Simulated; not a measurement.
# O on a MoS₂(101) slab cut from the R-3m phase: a line through an energy map, part 2 of 4

Aim: follow the energy of O on a MoS₂(101) slab cut from the R-3m phase (6 atoms of substrate and one adsorbate in a 1 × 1 cell) along one coordinate, height of O7 above the plane of S6, with the other held at position of O7 along the diagonal of the surface cell, from above S6 = 5.23 Å.

DFT PBE, scalar-relativistic, plane waves, PAW. The steps go on from the part before.

**4. Grid point (5.23 Å, 1.33 Å)**

The COD entry's cell or inner coordinates are ideal or old and differ from later refinements, so a difference from it is no clean test against experiment.

File input.yaml:

```yaml
crystal:
  lattice:
    - [3.1925845544, 0.0, 0.0]
    - [-1.5962922772, 6.7935280079, 0.0]
    - [0.0, 0.0, 21.7642745314]
  atoms:
    - { symbol: S, position: [0.902891696, 0.805783392, 0.1837874262] }
    - { symbol: Mo, position: [0.5276060385, 0.055212077, 0.2158673382] }
    - { symbol: S, position: [0.1523203809, 0.3046407619, 0.2479472502] }
    - { symbol: S, position: [0.4266283358, 0.8528921034, 0.3049888882] }
    - { symbol: Mo, position: [0.0514810311, 0.1025175806, 0.3307824578] }
    - { symbol: S, position: [0.6065987334, 0.2130360192, 0.4026908647] }
    - { symbol: O, position: [1.3565987334, 0.9630360192, 0.463800184], spin: 2.0 }
basis:
  ecutwfc: 420
kpoints:
  mp_grid: { grid: [9, 4, 1] }
hamiltonian:
  xc: pbe
  pseudopotentials: { kind: paw, paw: { folder: soft_1 } }
scf:
  occupations: { method: gaussian, width: 0.1 }
output:
  forces: true
  eigenvalues: true
  populations: true
magnetization:
  spin_polarized: true
efield:
  axis: 3
  dipole_correction: true
  ramp_width: 0.04
```

Command:

```
$ dft run input.yaml --threads 1 --pin off --max-ram 3072MiB --backend cpu --events-out ev --progress --plain --runs-dir out
```

The log of the run:

```text
Warning: RAYON_NUM_THREADS=1 ignored (pool sized by the plan → 1); use --threads N
Engine: dft, x86_64-unknown-linux-gnu
Pseudopotentials: kind: paw
Pseudopotential: S, paw, valence charge 6, recommended cutoff 420 eV (normal), <dir>
Pseudopotential: Mo, paw, valence charge 14, recommended cutoff 420 eV (normal), <dir>
Pseudopotential: O, paw, valence charge 6, recommended cutoff 420 eV (normal), <dir>
Functional definition: PBE
  parameter kappa = 0.804
  parameter beta = 0.06672455060314922
  exchange = pbe_x(kappa = kappa, mu = beta*pi^2/3)
  correlation = pbe_c(beta = beta)
Crystal: 7 atoms, lattice volume = 472.043 Å³
Basis set: ecut = 420 eV, 9259 PW (Γ), exchange–correlation on 48×96×300 points (8 copies of the dense FFT grid, shifted against one another)
Bands: 37, of which v1, the nominal top of the filled ones, is band 29 counted from 1 (28 counted from 0)
Symmetry: 1 space group operations
k-points: 19 of 36 (time reversal used)
Non-local potential: S, projectors of the file, l = 0: 2, l = 1: 2, l = 2: 1
Non-local potential: Mo, projectors of the file, l = 0: 3, l = 1: 2, l = 2: 2, l = 3: 1
Non-local potential: O, projectors of the file, l = 0: 2, l = 1: 2, l = 2: 1
PAW form: soft (Blöchl's): semilocal exchange-correlation on the pseudo side does not see the compensation charge
PAW one-centre angular grid: S, 110 points (default); XC on 64 Gauss nodes
PAW one-centre angular grid: Mo, 590 points (default); XC on 64 Gauss nodes
PAW one-centre angular grid: O, 110 points (default); XC on 64 Gauss nodes
Initial density: superposition of atomic densities (neutral atoms: chi_scale 0, normalization atom)
Starting moments: Σ|m| = 2 μB on 1 of 7 sites
Initial wavefunctions: pseudopotential atomic-orbital guess
Functional: x = pbe(κ = 0.804, μ = 0.2195149727645171), c = pbe(β = 0.06672455060314922)
SCF iter   1: F=—  HF=-14088.647579 eV  |F-HF|=—  |Δ(HF+E_count)|=         —  Δρ=3.44e-2 (↑2.48e-2 ↓3.44e-2)  dr2=2.67e1  dr2_m=9.47e-1  M=0.753 μB ∫|m|=1.055 μB  β_m=0.48  ethr=3.10e-3  p=-0.000 e·Å  D=-4.67e-8 V/Å  ΔV_dip=0.00 eV  dr2_dipole=1.72e0  V_vac-E_F(+/−)=5.71/5.71 eV  ⟨swp⟩=9.6  Hψ=7855  notcnv=0
Mixer restart at iter 1: flushing history
efield: sawtooth ramp at fractional position 0.8038 (placed from the atoms, in the widest stretch of the axis that holds none; the zero of the levels goes with the place), width 0.0400; the density the first Hamiltonian is built on has a dipole p = -0.000 e·Å; the dipole correction subtracts the counter field D = -4.67e-8 V/Å, which shifts the + side's vacuum level by +0.00 eV against the − side's; the planar-averaged density in the ramp window peaks in size at 7.0e-7 e/Å³
preconditioner: auto → LDOS  [metal: Δε(μ)=0.013 eV  Ē_g=7.818 eV  σ=0.100 eV  W_gap=0.07  n_scr=40 (ndim 8)  ℏωp=10.9 eV  f_vac=0.637  D(μ)=6.50/eV (n_scr^D=28)]
spin=Collinear: LDOS preconditioning applied to the charge; magnetization (m = ρ↑ − ρ↓) channel mixes plain (no charge-response kernel on spin).
SCF iter   2: F=—  HF=-14086.575277 eV  |F-HF|=—  |Δ(HF+E_count)|=    2.07e0  Δρ=2.27e-2 (↑1.67e-2 ↓2.27e-2)  dr2=1.30e1  dr2_m=4.92e-1  M=0.540 μB ∫|m|=0.882 μB  β_m=0.52  ethr=3.10e-3  p=-0.049 e·Å  D=-1.88e-2 V/Å  ΔV_dip=0.41 eV  dr2_dipole=1.35e0  V_vac-E_F(+/−)=5.86/5.45 eV  ⟨swp⟩=3.5  Hψ=3113  notcnv=0  defer=51
density mixer auto → msr1: a metal under ldos (density of states about μ 1.13 of a free-electron gas's, 40 screened modes)
SCF iter   3: F=—  HF=-14085.415496 eV  |F-HF|=—  |Δ(HF+E_count)|=    1.16e0  Δρ=5.35e-3 (↑5.35e-3 ↓4.71e-3)  dr2=2.21e0  dr2_m=1.04e-2  M=0.412 μB ∫|m|=0.706 μB  β_m=0.62  ethr=3.10e-3  p=-0.154 e·Å  D=-5.90e-2 V/Å  ΔV_dip=1.28 eV  dr2_dipole=7.93e-1  V_vac-E_F(+/−)=6.53/5.24 eV  ⟨swp⟩=3.7  Hψ=3276  notcnv=0  defer=51
SCF iter   4: F=—  HF=-14085.296442 eV  |F-HF|=—  |Δ(HF+E_count)|=   1.19e-1  Δρ=3.60e-3 (↑3.42e-3 ↓3.60e-3)  dr2=2.88e-1  dr2_m=3.58e-2  M=0.627 μB ∫|m|=0.907 μB  β_m=0.69  ethr=3.10e-3  p=-0.229 e·Å  D=-8.80e-2 V/Å  ΔV_dip=1.91 eV  dr2_dipole=9.92e-2  V_vac-E_F(+/−)=7.14/5.23 eV  ⟨swp⟩=1.9  Hψ=1842  notcnv=0  defer=46
SCF iter   5: F=—  HF=-14085.321969 eV  |F-HF|=—  |Δ(HF+E_count)|=   2.55e-2  Δρ=4.01e-3 (↑3.90e-3 ↓4.01e-3)  dr2=3.54e-2  dr2_m=6.20e-2  M=0.907 μB ∫|m|=1.155 μB  β_m=0.84  ethr=4.97e-4  p=-0.273 e·Å  D=-1.05e-1 V/Å  ΔV_dip=2.28 eV  dr2_dipole=4.82e-3  V_vac-E_F(+/−)=7.45/5.17 eV  ⟨swp⟩=2.0  Hψ=1984  notcnv=0  defer=46
SCF iter   6: F=—  HF=-14085.323049 eV  |F-HF|=—  |Δ(HF+E_count)|=   1.08e-3  Δρ=1.38e-3 (↑8.28e-4 ↓1.38e-3)  dr2=1.61e-2  dr2_m=2.51e-3  M=1.207 μB ∫|m|=1.431 μB  β_m=0.83  ethr=6.10e-5  p=-0.276 e·Å  D=-1.06e-1 V/Å  ΔV_dip=2.30 eV  dr2_dipole=1.02e-3  V_vac-E_F(+/−)=7.43/5.12 eV  ⟨swp⟩=2.6  Hψ=2661  notcnv=0  defer=46
SCF iter   7: F=—  HF=-14085.322071 eV  |F-HF|=—  |Δ(HF+E_count)|=   9.78e-4  Δρ=6.23e-4 (↑4.78e-4 ↓6.23e-4)  dr2=2.87e-3  dr2_m=9.38e-4  M=1.227 μB ∫|m|=1.453 μB  β_m=0.85  ethr=2.78e-5  p=-0.272 e·Å  D=-1.04e-1 V/Å  ΔV_dip=2.27 eV  dr2_dipole=1.08e-4  V_vac-E_F(+/−)=7.39/5.12 eV  ⟨swp⟩=2.1  Hψ=2273  notcnv=0  defer=46
SCF iter   8: F=—  HF=-14085.322042 eV  |F-HF|=—  |Δ(HF+E_count)|=   2.87e-5  Δρ=3.25e-4 (↑1.97e-4 ↓3.25e-4)  dr2=5.50e-4  dr2_m=1.91e-4  M=1.232 μB ∫|m|=1.455 μB  β_m=0.83  ethr=4.95e-6  p=-0.272 e·Å  D=-1.04e-1 V/Å  ΔV_dip=2.27 eV  dr2_dipole=6.52e-7  V_vac-E_F(+/−)=7.39/5.12 eV  ⟨swp⟩=2.1  Hψ=2506  notcnv=0  defer=46
SCF iter   9: F=—  HF=-14085.322109 eV  |F-HF|=—  |Δ(HF+E_count)|=   6.70e-5  Δρ=2.31e-4 (↑1.33e-4 ↓2.31e-4)  dr2=1.79e-4  dr2_m=1.23e-4  M=1.239 μB ∫|m|=1.463 μB  β_m=0.91  ethr=9.48e-7  p=-0.272 e·Å  D=-1.04e-1 V/Å  ΔV_dip=2.27 eV  dr2_dipole=1.46e-5  V_vac-E_F(+/−)=7.38/5.12 eV  ⟨swp⟩=2.1  Hψ=2422  notcnv=0  defer=46
SCF iter  10: F=—  HF=-14085.322169 eV  |F-HF|=—  |Δ(HF+E_count)|=   5.99e-5  Δρ=1.13e-4 (↑4.70e-5 ↓1.13e-4)  dr2=4.45e-5  dr2_m=1.99e-5  M=1.249 μB ∫|m|=1.473 μB  β_m=0.96  ethr=3.09e-7  p=-0.270 e·Å  D=-1.04e-1 V/Å  ΔV_dip=2.26 eV  dr2_dipole=9.68e-7  V_vac-E_F(+/−)=7.37/5.12 eV  ⟨swp⟩=2.2  Hψ=2421  notcnv=0  defer=46
SCF iter  11: F=—  HF=-14085.322187 eV  |F-HF|=—  |Δ(HF+E_count)|=   1.79e-5  Δρ=6.83e-5 (↑3.06e-5 ↓6.83e-5)  dr2=2.64e-5  dr2_m=6.35e-6  M=1.253 μB ∫|m|=1.477 μB  β_m=0.93  ethr=7.68e-8  p=-0.270 e·Å  D=-1.04e-1 V/Å  ΔV_dip=2.25 eV  dr2_dipole=1.77e-6  V_vac-E_F(+/−)=7.37/5.12 eV  ⟨swp⟩=3.1  Hψ=3020  notcnv=0  defer=46
SCF iter  12: F=—  HF=-14085.322193 eV  |F-HF|=—  |Δ(HF+E_count)|=   6.42e-6  Δρ=4.24e-5 (↑1.33e-5 ↓4.24e-5)  dr2=6.23e-6  dr2_m=2.72e-6  M=1.255 μB ∫|m|=1.478 μB  β_m=0.97  ethr=4.56e-8  p=-0.270 e·Å  D=-1.03e-1 V/Å  ΔV_dip=2.25 eV  dr2_dipole=8.14e-7  V_vac-E_F(+/−)=7.37/5.12 eV  ⟨swp⟩=2.4  Hψ=2669  notcnv=0  defer=46
SCF iter  13: F=—  HF=-14085.322199 eV  |F-HF|=—  |Δ(HF+E_count)|=   5.42e-6  Δρ=2.80e-5 (↑1.27e-5 ↓2.80e-5)  dr2=4.10e-6  dr2_m=1.16e-6  M=1.255 μB ∫|m|=1.479 μB  β_m=0.98  ethr=1.07e-8  p=-0.270 e·Å  D=-1.03e-1 V/Å  ΔV_dip=2.25 eV  dr2_dipole=7.51e-9  V_vac-E_F(+/−)=7.37/5.12 eV  ⟨swp⟩=2.6  Hψ=2536  notcnv=0  defer=46
SCF iter  14: F=—  HF=-14085.322200 eV  |F-HF|=—  |Δ(HF+E_count)|=   9.17e-7  Δρ=1.77e-5 (↑8.15e-6 ↓1.77e-5)  dr2=1.17e-6  dr2_m=5.71e-7  M=1.255 μB ∫|m|=1.479 μB  β_m=0.99  ethr=7.07e-9  p=-0.270 e·Å  D=-1.03e-1 V/Å  ΔV_dip=2.25 eV  dr2_dipole=4.09e-8  V_vac-E_F(+/−)=7.37/5.12 eV  ⟨swp⟩=2.4  Hψ=2508  notcnv=0  defer=46
SCF iter  15: F=—  HF=-14085.322201 eV  |F-HF|=—  |Δ(HF+E_count)|=   9.67e-7  Δρ=8.88e-6 (↑6.10e-6 ↓8.88e-6)  dr2=1.07e-6  dr2_m=9.29e-8  M=1.255 μB ∫|m|=1.478 μB  β_m=0.85  ethr=2.02e-9  p=-0.269 e·Å  D=-1.03e-1 V/Å  ΔV_dip=2.25 eV  dr2_dipole=9.64e-9  V_vac-E_F(+/−)=7.36/5.12 eV  ⟨swp⟩=3.5  Hψ=3212  notcnv=0  defer=46
SCF iter  16: F=—  HF=-14085.322201 eV  |F-HF|=—  |Δ(HF+E_count)|=   7.39e-8  Δρ=4.29e-6 (↑2.20e-6 ↓4.29e-6)  dr2=6.32e-8  dr2_m=3.47e-8  M=1.255 μB ∫|m|=1.478 μB  β_m=0.93  ethr=1.84e-9  p=-0.269 e·Å  D=-1.03e-1 V/Å  ΔV_dip=2.25 eV  dr2_dipole=4.72e-10  V_vac-E_F(+/−)=7.36/5.12 eV  ⟨swp⟩=2.3  Hψ=2238  notcnv=0  defer=46
SCF iter  17: F=—  HF=-14085.322201 eV  |F-HF|=—  |Δ(HF+E_count)|=   8.69e-8  Δρ=2.92e-6 (↑1.23e-6 ↓2.92e-6)  dr2=5.86e-8  dr2_m=1.18e-8  M=1.255 μB ∫|m|=1.478 μB  β_m=0.96  ethr=1.09e-10  p=-0.269 e·Å  D=-1.03e-1 V/Å  ΔV_dip=2.25 eV  dr2_dipole=8.32e-9  V_vac-E_F(+/−)=7.36/5.12 eV  ⟨swp⟩=12.9  Hψ=7474  notcnv=0
SCF iter  18: F=—  HF=-14085.322201 eV  |F-HF|=—  |Δ(HF+E_count)|=   2.17e-8  Δρ=2.30e-6 (↑7.05e-7 ↓2.30e-6)  dr2=2.59e-8  dr2_m=7.26e-9  M=1.255 μB ∫|m|=1.478 μB  β_m=0.98  ethr=1.01e-10  p=-0.269 e·Å  D=-1.03e-1 V/Å  ΔV_dip=2.25 eV  dr2_dipole=3.21e-9  V_vac-E_F(+/−)=7.36/5.12 eV  ⟨swp⟩=4.4  Hψ=4391  notcnv=0
SCF iter  19: F=-14085.322201 eV  HF=-14085.322201 eV  |F-HF|=1.11e-8  |Δ(HF+E_count)|=   1.44e-8  Δρ=1.33e-6 (↑5.43e-7 ↓1.33e-6)  dr2=6.51e-9  dr2_m=2.64e-9  M=1.255 μB ∫|m|=1.478 μB  ethr=4.47e-11  p=-0.269 e·Å  D=-1.03e-1 V/Å  ΔV_dip=2.25 eV  dr2_dipole=6.99e-11  V_vac-E_F(+/−)=7.36/5.12 eV  ⟨swp⟩=4.2  Hψ=4337  notcnv=0
SCF 1 converged in 19 iterations: F = -14085.322201 eV  dr2 = 6.51e-9
SCF converged after 19 iterations
Magnetization: 1.2548 μB (29.6274 up, 28.3726 down)
Absolute magnetization: 1.4804 μB (∫|ρ↑−ρ↓|, with the PAW one-centre terms)
Spin contamination: 0.1627 ħ² per cell (⟨S²⟩ above its minimum at these occupations)
Per-site moments (μB) at R_I (Å): [(0.013661973307793543, 1.0025497898903242), (-0.0036903802577165773, 0.9806281539282136), (0.00339301472935522, 0.9348151719948322), (0.01051953092953804, 0.9806281539282136), (0.042525723942141706, 0.9348151719948322), (0.003410918160154297, 0.9049333150424945), (1.0374755395217015, 0.9049333150424945)]
Free energy (F): -14085.322201 eV
Harris-Foulkes:  -14085.322201 eV  (|F-HF|=1.11e-8)
Internal energy: -14085.285499 eV  (E = F + TS)
E sigma→0 (E₀):  -14085.303850 eV
Entropy (-TS):   -0.036702 eV (-5.243 meV/atom)
Fermi energy:    -2.185743 eV
Dipole field:    D = -0.103279 V/Å  (p = -0.269421 e·Å, saw-weighted, corrected)
Work function:   Φ+ = 7.3642 eV   Φ− = 5.1164 eV
Levels:          The Fermi level and band energies are counted from a zero that moves with the ramp; work functions are not
--- Per-component energies (eV) ---
  E_band       = -1023.538074
  E_kinetic    = 1418.883886
  E_local      = -30267.598942  (includes V_loc(G=0)·N_el)
  E_nonlocal   = 488.478329
  E_hartree    = 14294.269201
  E_xc         = -771.408794
  E_vxc        = -850.276126  (∫ρ·V_xc dr)
  E_paw        = -9018.113354  (= ΣΔE_a)
  E_vpaw       = -398.208113  (= ΣTr[D̂ρ^β])
  E_aug_tail   = 0.000792  (compensation charges beyond the density's cutoff)
  E_efield     = 0.013913  (sawtooth field / dipole correction)
  E_vefield    = -3.361062  (∫n·V_field dr)
  E_ewald      = 9770.189470
  E_smearing   = -0.036702  (= −TS)
  E_closure    = -0.000000  (closes the sum)
  Σ components = -14085.322201   (vs F -14085.322201, Δ=0.00e0)
--- Forces (eV/Å), atoms counted from 1 ---
  atom   1  S      0.01672947     1.25512556    -0.57283015
  atom   2  Mo    -0.02115034    -2.19161894     1.46101752
  atom   3  S     -0.01207542     0.78075692    -0.67266132
  atom   4  S      0.03871074     0.24535024    -0.23119505
  atom   5  Mo     0.01548998    -0.70377219     0.01154603
  atom   6  S     -0.45721642    -1.19782926     1.87503294
  atom   7  O      0.41951071     1.81201100    -1.87088983
  max |Σ_I F_I| component: 2.33e-5 eV/Å
--- Band table (eV; the first three rows and the last of 38) ---
  k-point 0 ↑: bands = ["-63.5852", "-63.4139", "-37.8381", "-37.6242", "-37.6126", "-37.5060", "-37.4941", "-37.4302", "-19.3509", "-16.1114", "-15.4824", "-14.8409", "-14.2869", "-7.7262", "-7.6053", "-6.8498", "-6.2762", "-6.1694", "-5.7507", "-5.5391", "-5.1418", "-4.4518", "-4.0027", "-3.9681", "-3.6681", "-3.4166", "-3.3459", "-2.9150", "-2.7017", "-2.3817", "-2.2710", "-1.9817", "-0.8897", "-0.0164", "0.0928", "1.1461", "1.3729"]
  k-point 1 ↑: bands = ["-63.5852", "-63.4139", "-37.8381", "-37.6242", "-37.6126", "-37.5060", "-37.4941", "-37.4302", "-19.3508", "-16.0814", "-15.5046", "-14.8469", "-14.3041", "-7.7284", "-7.4927", "-6.8480", "-6.3082", "-6.1447", "-5.7499", "-5.5308", "-5.1948", "-4.5846", "-4.0263", "-3.9815", "-3.6951", "-3.4143", "-3.2570", "-2.9331", "-2.7155", "-2.3982", "-2.1460", "-1.9939", "-0.9079", "-0.0603", "0.0877", "1.1361", "1.3840"]
  k-point 2 ↑: bands = ["-63.5852", "-63.4139", "-37.8381", "-37.6242", "-37.6126", "-37.5060", "-37.4941", "-37.4302", "-19.3507", "-16.0479", "-15.5308", "-14.8524", "-14.3211", "-7.7486", "-7.3264", "-6.8637", "-6.3429", "-6.1314", "-5.7491", "-5.5224", "-5.2876", "-4.6624", "-4.0454", "-3.9844", "-3.7284", "-3.4119", "-3.1890", "-2.9520", "-2.7324", "-2.3961", "-2.0379", "-2.0055", "-0.9279", "-0.1226", "0.0827", "1.1694", "1.3921"]
  k-point 18 ↓: bands = ["-63.5684", "-63.3595", "-37.8944", "-37.7940", "-37.5820", "-37.5607", "-37.4864", "-37.4346", "-17.4396", "-15.0255", "-14.9515", "-14.2357", "-13.8416", "-7.9233", "-7.8367", "-6.8414", "-6.5301", "-6.1334", "-6.0737", "-5.8872", "-5.7228", "-5.1307", "-4.8678", "-4.6587", "-4.1418", "-3.3390", "-2.8084", "-2.2594", "-2.1655", "-1.2083", "-0.8319", "-0.6126", "-0.3924", "-0.0597", "0.1968", "0.4656", "2.3215"]
--- Löwdin populations: 7 sites ---
  site symbol       q [e]    m [muB]
     0      S      6.2025     0.0226
     1     Mo     13.6055    -0.0090
     2      S      6.0524     0.0032
     3      S      5.9407     0.0191
     4     Mo     13.6215     0.0639
     5      S      5.8335    -0.0031
     6      O      6.3047     1.1574
  spilling = 0.007571 (of n_electrons = 58.000000)
```

It took 68 s on 1 thread of Intel Xeon 6975P-C (Granite Rapids), shared host; peak memory 0.9 GiB.

Read from this run: work function 7.36 eV (top face), 5.12 eV (bottom face); dipole along +c -0.269 e·Å per cell.

**5. Point (5.23 Å, 1.87 Å)**

input.yaml, as its differences from that of step 4:

```diff
@@ -12,3 +12,3 @@
     - { symbol: S, position: [0.6065987334, 0.2130360192, 0.4026908647] }
-    - { symbol: O, position: [1.3565987334, 0.9630360192, 0.463800184], spin: 2.0 }
+    - { symbol: O, position: [1.3565987334, 0.9630360192, 0.4886114865], spin: 2.0 }
 basis:
```

Command:

```
$ dft run input.yaml --threads 1 --pin off --max-ram 3072MiB --backend cpu --events-out ev --progress --plain --runs-dir out
```

The log of the run:

```text
[... 72 lines left out ...]
SCF 1 converged in 41 iterations: F = -14084.849663 eV  dr2 = 1.98e-8
at 9 of the mixer's solves, the last at iteration 27, it left a direction of its history that read negative out of its fit and stepped the other way along it
SCF converged after 41 iterations
Magnetization: 2.1925 μB (30.0962 up, 27.9038 down)
Absolute magnetization: 2.2426 μB (∫|ρ↑−ρ↓|, with the PAW one-centre terms)
Spin contamination: 0.0867 ħ² per cell (⟨S²⟩ above its minimum at these occupations)
Per-site moments (μB) at R_I (Å): [(0.018097514898116517, 1.0025497898903242), (0.04702836599527146, 0.9806281539282136), (0.0036140228934940107, 0.9348151719948322), (0.024572146618163627, 0.9806281539282136), (0.053854288898102176, 0.9348151719948322), (0.10683916731004035, 0.9726392265169258), (1.6963748371905807, 1.0549570154290695)]
Free energy (F): -14084.849663 eV
Harris-Foulkes:  -14084.849663 eV  (|F-HF|=1.90e-8)
Internal energy: -14084.826039 eV  (E = F + TS)
E sigma→0 (E₀):  -14084.837851 eV
Entropy (-TS):   -0.023624 eV (-3.375 meV/atom)
Fermi energy:    -2.141548 eV
Dipole field:    D = -0.090348 V/Å  (p = -0.235689 e·Å, saw-weighted, corrected)
Work function:   Φ+ = 7.1092 eV   Φ− = 5.1428 eV
Levels:          The Fermi level and band energies are counted from a zero that moves with the ramp; work functions are not
--- Per-component energies (eV) ---
  E_band       = -1016.546538
  E_kinetic    = 1418.817552
  E_local      = -29402.331570  (includes V_loc(G=0)·N_el)
  E_nonlocal   = 489.285006
  E_hartree    = 13865.381473
  E_xc         = -771.321756
  E_vxc        = -850.050795  (∫ρ·V_xc dr)
  E_paw        = -9018.693507  (= ΣΔE_a)
  E_vpaw       = -398.950167  (= ΣTr[D̂ρ^β])
  E_aug_tail   = 0.000794  (compensation charges beyond the density's cutoff)
  E_efield     = 0.010647  (sawtooth field / dipole correction)
  E_vefield    = -4.065433  (∫n·V_field dr)
  E_ewald      = 9334.025321
  E_smearing   = -0.023624  (= −TS)
  E_closure    = 0.000000  (closes the sum)
  Σ components = -14084.849663   (vs F -14084.849663, Δ=0.00e0)
--- Forces (eV/Å), atoms counted from 1 ---
  atom   1  S      0.00897800     1.26118321    -0.48043556
  atom   2  Mo    -0.02751690    -1.98322333     1.27389063
  atom   3  S      0.00093206     0.63708445    -0.72141481
  atom   4  S     -0.00978579     0.04307484    -0.12527802
  atom   5  Mo     0.06599258    -0.07677623     0.10850962
  atom   6  S     -0.13286791    -0.22258799     0.42431911
  atom   7  O      0.09426108     0.34123197    -0.47957856
  max |Σ_I F_I| component: 1.31e-5 eV/Å
--- Band table (eV; the first three rows and the last of 38) ---
  k-point 0 ↑: bands = ["-63.4796", "-63.3328", "-37.7230", "-37.5363", "-37.5264", "-37.4343", "-37.3938", "-37.3166", "-19.9050", "-15.9839", "-15.3639", "-14.5508", "-14.1361", "-7.5466", "-7.4757", "-6.7117", "-6.0999", "-5.9200", "-5.5538", "-5.4169", "-5.3702", "-4.8365", "-4.5452", "-3.7486", "-3.6314", "-3.4647", "-3.3631", "-3.2977", "-2.7523", "-2.3290", "-2.2119", "-1.8846", "-0.8703", "-0.0876", "0.2408", "1.2075", "1.5148"]
  k-point 1 ↑: bands = ["-63.4796", "-63.3328", "-37.7230", "-37.5363", "-37.5264", "-37.4343", "-37.3938", "-37.3166", "-19.9050", "-15.9524", "-15.3886", "-14.5582", "-14.1506", "-7.5377", "-7.3723", "-6.7026", "-6.1589", "-5.8845", "-5.5528", "-5.4095", "-5.3735", "-4.9406", "-4.5626", "-3.7950", "-3.7334", "-3.4815", "-3.3661", "-3.1826", "-2.7704", "-2.3093", "-2.1076", "-1.8966", "-0.8788", "-0.1560", "0.2363", "1.2088", "1.5432"]
  k-point 2 ↑: bands = ["-63.4796", "-63.3328", "-37.7230", "-37.5363", "-37.5264", "-37.4343", "-37.3938", "-37.3166", "-19.9049", "-15.9169", "-15.4177", "-14.5651", "-14.1649", "-7.5616", "-7.1970", "-6.7120", "-6.2239", "-5.8630", "-5.5518", "-5.4023", "-5.3798", "-5.0669", "-4.5515", "-3.8894", "-3.7392", "-3.4828", "-3.3657", "-3.1299", "-2.7889", "-2.2960", "-2.0015", "-1.9078", "-0.8823", "-0.2444", "0.2318", "1.2465", "1.5664"]
  k-point 18 ↓: bands = ["-63.4200", "-63.2687", "-37.7782", "-37.6320", "-37.4481", "-37.4171", "-37.3817", "-37.3436", "-16.6973", "-14.9207", "-14.7970", "-13.7926", "-13.7246", "-7.7875", "-7.6495", "-6.5654", "-6.3774", "-5.9150", "-5.7958", "-5.7720", "-5.3929", "-4.7444", "-4.6470", "-4.3062", "-3.7914", "-2.9051", "-2.6962", "-2.1633", "-1.7231", "-1.2300", "-0.7997", "-0.6106", "-0.2676", "0.0389", "0.2330", "0.4469", "2.4611"]
--- Löwdin populations: 7 sites ---
  site symbol       q [e]    m [muB]
     0      S      6.2049     0.0309
     1     Mo     13.6097     0.0641
     2      S      6.0424     0.0064
     3      S      5.9617     0.0435
     4     Mo     13.5892     0.0855
     5      S      6.0391     0.1492
     6      O      6.1398     1.8069
  spilling = 0.007126 (of n_electrons = 58.000000)
```

Run time: 2.1 min. Hardware: 1 thread of Intel Xeon 6975P-C (Granite Rapids), shared host; peak memory 0.89 GiB.

From the log: work function 7.11 eV (top face), 5.14 eV (bottom face); dipole along +c -0.236 e·Å per cell.

(Continued in part 3 of 4.)
